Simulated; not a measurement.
**InP: response to strain**

InP is deformed so: zz strain of +3 %. What stress and forces result, by LAPW, PAW and all-electron datasets made for the crystal?

Computed with an electronic-structure code (DFT PBEsol, scalar-relativistic, unless a step's input says otherwise).

## Step 1: The system as given

It takes space group Fm-3m (No. 225, cubic). The conventional cell has a = 5.710 Å, b = 5.710 Å, c = 5.710 Å, α = 90.00°, β = 90.00°, γ = 90.00°. In (site symmetry m-3m) is surrounded by 6 P at 2.85 to 2.86 Å. P (site symmetry m-3m) is surrounded by 6 In at 2.85 to 2.86 Å.

As a file:

```cif
data_structure
_symmetry_space_group_name_H-M 'Fm-3m'
_symmetry_Int_Tables_number 225
_cell_length_a 5.7100
_cell_length_b 5.7100
_cell_length_c 5.7100
_cell_angle_alpha 90.000
_cell_angle_beta 90.000
_cell_angle_gamma 90.000
_cell_volume 186.17
loop_
_atom_site_label
_atom_site_type_symbol
_atom_site_symmetry_multiplicity
_atom_site_Wyckoff_symbol
_atom_site_fract_x
_atom_site_fract_y
_atom_site_fract_z
_atom_site_occupancy
In1 In 4 a 0.00000 0.00000 0.00000 1
P1 P 4 b 0.50000 0.00000 0.00000 1
```

The file gives the conventional cell by its symmetry; the runs use the cell typed in the input.

Atoms are numbered in the order of the input: In1, P2.

## Step 2: After the deformation

Space group Fm-3m before, I4/mmm after.

## Step 3: All-electron LAPW

File input.yaml:

```yaml
crystal:
  lattice:
    - [0.0, 2.855, 2.94065]
    - [2.855, 0.0, 2.94065]
    - [2.855, 2.855, 0.0]
  atoms:
    - { symbol: In, position: [0.0, 0.0, 0.0] }
    - { symbol: P, position: [0.5, 0.5, 0.5] }
kpoints:
  mp_grid: { grid: [11, 11, 11] }
  band_path:
    path:
      - [0.0, 0.0, 0.0]
      - [0.0, 0.5, 0.5]
      - [0.25, 0.75, 0.5]
      - [0.0, 0.5, 0.0]
      - [0.0, 0.0, 0.0]
      - [0.5, 0.5, 0.0]
      - [0.3678244886, 0.6321755114, 0.0]
      - [-0.3678244886, 0.3678244886, 0.0]
      - [0.0, 0.0, 0.0]
    npoints: 5
scf:
  occupations: { method: fermi_dirac, width: 0.03 }
hamiltonian:
  xc: pbesol
  pseudopotentials: { kind: all_electron, lapw: { basis_error: 0.00025 } }
output:
  forces: true
  stress: true
  eigenvalues: true
```

Run with:

```sh
> dft run input.yaml --threads 1 --pin off --max-ram 3072MiB --backend cpu --events-out ev --progress --plain --runs-dir out
```

The log of the run, cut to the lines that bear on the results:

```text
LAPW: plane waves up to 7.487 Å⁻¹, error target 2.5e-4 eV per atom; small_component_spin mean_spin; P in spheres of 1.246 Å, 13 of its electrons in bands, Dirac shells []; In in spheres of 1.609 Å, 21 of its electrons in bands, Dirac shells []
[...]
Pseudopotentials: kind: all_electron
Pseudopotential: In, LAPW, valence charge 21, Koelling and Harmon's equation, gaussian nucleus
Pseudopotential: P, LAPW, valence charge 13, Koelling and Harmon's equation, gaussian nucleus
Functional definition: PBEsol
[...]
Crystal: 2 atoms, lattice volume = 47.939 Å³
Basis set: ecut = 213.56665932081205 eV, 331 PW (Γ), exchange–correlation at level 2
Bands: 21, of which v1, the nominal top of the filled ones, is band 17 counted from 1 (16 counted from 0)
Symmetry: 16 space group operations
Space group: I4/mmm (ITA 139), of the structure as read, at distance tolerance 3.6e-5 Å
k-points: 126 of 1331
[...]
SCF iter   1: F=—  HF=-169266.980989 eV  |F-HF|=—  |Δ(HF+E_count)|=         —  Δρ=2.52e-2  dr2=6.34e-1  ethr=1.86e-3  ⟨swp⟩=2.0  Hψ=17512  notcnv=0
[...]
the basis was enlarged: its passes take 145.0 KiB over the memory plan, 1 of 1 planned eigensolver slots
[...]
SCF iter   9: F=-169266.716931 eV  HF=-169266.716931 eV  |F-HF|=1.34e-8  |Δ(HF+E_count)|=   6.94e-8  Δρ=6.69e-6  dr2=3.20e-8  ethr=8.75e-10  ⟨swp⟩=2.0  Hψ=7772  notcnv=0
[...]
NSCF: frozen V_eff on 41 k-points
SCF converged after 9 iterations
Free energy (F): -169266.716931 eV
[...]
E sigma→0 (E₀):  -169266.715582 eV
Entropy (-TS):   -0.002697 eV (-1.349 meV/atom)
Fermi energy:    9.615800 eV
[...]
--- Forces (eV/Å), atoms counted from 1 ---
  atom   1  In    -0.00000000     0.00000000     0.00000000
  atom   2  P      0.00000000     0.00000000     0.00000000
[...]
--- Stress (GPa, compression-positive) ---
       -8.655535       0.000000      -0.000000
        0.000000      -8.655535       0.000000
       -0.000000       0.000000     -10.384495
  P = ⅓ Tr σ = -9.2319 GPa (-92.319 kbar)
--- Band table (eV; the first three rows and the last of 126) ---
  k-point 0: bands = ["-157.9154", "-108.6674", "-108.6674", "-108.6639", "-105.1879", "-63.7160", "-63.7082", "-63.7082", "-4.3826", "-4.3817", "-4.3715", "-4.3620", "-4.3620", "-1.5509", "9.2202", "9.3603", "9.3603", "9.6108", "16.5080", "16.7131", "16.7131"]
[...]
```

Wall time 31 s (1 thread of Arm Neoverse V1, shared host); peak memory 0.5 GiB.

Result: pressure -9.23 GPa; no gap.

## Step 4: PAW with frozen cores

File input.yaml:

```yaml
crystal:
  lattice:
    - [0.0, 2.855, 2.94065]
    - [2.855, 0.0, 2.94065]
    - [2.855, 2.855, 0.0]
  atoms:
    - { symbol: In, position: [0.0, 0.0, 0.0] }
    - { symbol: P, position: [0.5, 0.5, 0.5] }
kpoints:
  mp_grid: { grid: [11, 11, 11] }
scf:
  occupations: { method: fermi_dirac, width: 0.03 }
hamiltonian:
  xc: pbesol
  pseudopotentials: { kind: paw }
output:
  forces: true
  stress: true
  eigenvalues: true
  efg: { contact_densities: true }
```

Run with:

```sh
> dft run input.yaml --threads 1 --pin off --max-ram 3072MiB --backend cpu --events-out ev --progress --plain --runs-dir out
```

The log of the run, cut to the lines that bear on the results:

```text
In: output.efg is read without spin–orbit coupling, which moves field gradients at and beside such atoms by some per cent and up to a factor of two; PAW files take it under magnetization.noncollinear and magnetization.spin_orbit
[...]
Pseudopotentials: kind: paw
Pseudopotential: In, paw, valence charge 13, recommended cutoff 420 eV (normal)
Pseudopotential: P, paw, valence charge 5, recommended cutoff 420 eV (normal)
Functional definition: PBEsol
[...]
Crystal: 2 atoms, lattice volume = 47.939 Å³
Basis set: ecut = 420 eV, 941 PW (Γ), exchange–correlation on 60×60×54 points (8 copies of the dense FFT grid, shifted against one another)
Bands: 13, of which v1, the nominal top of the filled ones, is band 9 counted from 1 (8 counted from 0)
Symmetry: 16 space group operations
Space group: I4/mmm (ITA 139), of the structure as read, at distance tolerance 3.6e-5 Å
k-points: 126 of 1331
[...]
Fermi energy:    7.406328 eV
[...]
--- Forces (eV/Å), atoms counted from 1 ---
  atom   1  In    -0.00000000    -0.00000000    -0.00000000
  atom   2  P      0.00000000     0.00000000     0.00000000
[...]
--- Stress (GPa, compression-positive) ---
       -8.669817       0.000000       0.000000
        0.000000      -8.669817       0.000000
        0.000000      -0.000000     -10.394573
  P = ⅓ Tr σ = -9.2447 GPa (-92.447 kbar)
--- PAW observables at the nuclei: V_zz in 10²¹ V/m², potentials from the cell's mean, atoms counted from 1 ---
  atom   1  In V_zz =    +2.591484   η = 0.0000   by run symmetry: allowed
            electrostatic potential = -7936.775724 V   contact ρ = 1131371.156879 e/Å³
  atom   2  P  V_zz =    -0.234201   η = 0.0000   by run symmetry: allowed
            electrostatic potential = -1495.203808 V   contact ρ = 15969.402462 e/Å³
--- Band table (eV; the first three rows and the last of 126) ---
  k-point 0: bands = ["-6.5934", "-6.5915", "-6.5816", "-6.5727", "-6.5727", "-3.7601", "7.0112", "7.1510", "7.1510", "7.4016", "14.2983", "14.5033", "14.5033"]
[...]
```

Wall time 7 s (1 thread of Arm Neoverse V1, shared host); peak memory 0.4 GiB.

This run gives: pressure -9.24 GPa; no gap; Vzz In1 2.59 (η = 0.00), P2 -0.23 (η = 0.00) (10²¹ V/m²).

## Step 5: Datasets made for this crystal

input.yaml, as its differences from that of step 4:

```diff
@@ -14,3 +14,3 @@
   xc: pbesol
-  pseudopotentials: { kind: paw }
+  pseudopotentials: { kind: all_electron, datasets: crystal }
 output:
```

Run with:

```sh
> dft run input.yaml --threads 1 --pin off --max-ram 3072MiB --backend cpu --events-out ev --progress --plain --runs-dir out
```

The log of the run, cut to the lines that bear on the results:

```text
[...]
In: output.efg is read without spin–orbit coupling, which moves field gradients at and beside such atoms by some per cent and up to a factor of two; PAW files take it under magnetization.noncollinear and magnetization.spin_orbit
[...]
Pseudopotentials: kind: all_electron
Pseudopotential: In, paw, valence charge 13, recommended cutoff 240 eV (normal), Koelling and Harmon's equation, gaussian nucleus
Pseudopotential: P, paw, valence charge 5, recommended cutoff 240 eV (normal), Koelling and Harmon's equation, gaussian nucleus
Functional definition: PBEsol
[...]
Crystal: 2 atoms, lattice volume = 47.939 Å³
Basis set: ecut = 240 eV, 411 PW (Γ), exchange–correlation on 48×48×48 points (8 copies of the dense FFT grid, shifted against one another)
Bands: 13, of which v1, the nominal top of the filled ones, is band 9 counted from 1 (8 counted from 0)
Symmetry: 16 space group operations
[...]
--- Forces (eV/Å), atoms counted from 1 ---
  atom   1  In    -0.00000000    -0.00000000     0.00000000
  atom   2  P      0.00000000     0.00000000    -0.00000000
[...]
--- Stress (GPa, compression-positive) ---
       -8.654474       0.000000       0.000000
        0.000000      -8.654474       0.000000
        0.000000       0.000000     -10.383854
  P = ⅓ Tr σ = -9.2309 GPa (-92.309 kbar)
--- PAW observables at the nuclei: V_zz in 10²¹ V/m², potentials from the cell's mean, atoms counted from 1 ---
  atom   1  In V_zz =    +2.587742   η = 0.0000   by run symmetry: allowed
            electrostatic potential = -7934.829298 V   contact ρ = 1131301.242265 e/Å³
  atom   2  P  V_zz =    -0.229101   η = 0.0000   by run symmetry: allowed
            electrostatic potential = -1493.840046 V   contact ρ = 15982.242262 e/Å³
--- Band table (eV; the first three rows and the last of 126) ---
  k-point 0: bands = ["-4.3824", "-4.3816", "-4.3714", "-4.3617", "-4.3617", "-1.5509", "9.2202", "9.3603", "9.3603", "9.6108", "16.5080"]
[...]
```

Wall time 10 s (1 thread of Arm Neoverse V1, shared host); peak memory 0.47 GiB.

Result: pressure -9.23 GPa; no gap; Vzz In1 2.59 (η = 0.00), P2 -0.23 (η = 0.00) (10²¹ V/m²).

## Step 6: Stress and forces compared

Stress (GPa, compression positive):

```tsv
method	xx	yy	zz	yz	xz	xy
LAPW	-8.66	-8.66	-10.38	0.00	0.00	0.00
PAW	-8.67	-8.67	-10.39	0.00	0.00	0.00
crystal datasets	-8.65	-8.65	-10.38	0.00	0.00	0.00
```

| method | pressure (GPa) | Vzz In1 (10²¹ V/m²) | Vzz P2 (10²¹ V/m²) | SCF cycles, all passes |
| --- | --- | --- | --- | --- |
| LAPW | -9.23 | – | – | 9 |
| PAW | -9.24 | 2.59 | -0.23 | 7 |
| crystal datasets | -9.23 | 2.59 | -0.23 | 8 |

## Step 7: What came out

| quantity | value |
| --- | --- |
| pressure | LAPW -9.23, PAW -9.24, crystal datasets -9.23 GPa |
| largest shear or deviatoric stress (LAPW) | 1.15 GPa |

What this shows: The largest part of the stress beyond the pressure is 1.15 GPa in size, in the zz component; the atoms are carried along and not relaxed. No run of the undeformed cell stands beside it, so the pressure holds what the given cell had before the change. PAW: stress within 0.01 GPa of LAPW. Crystal datasets: stress within 0.01 GPa of LAPW.
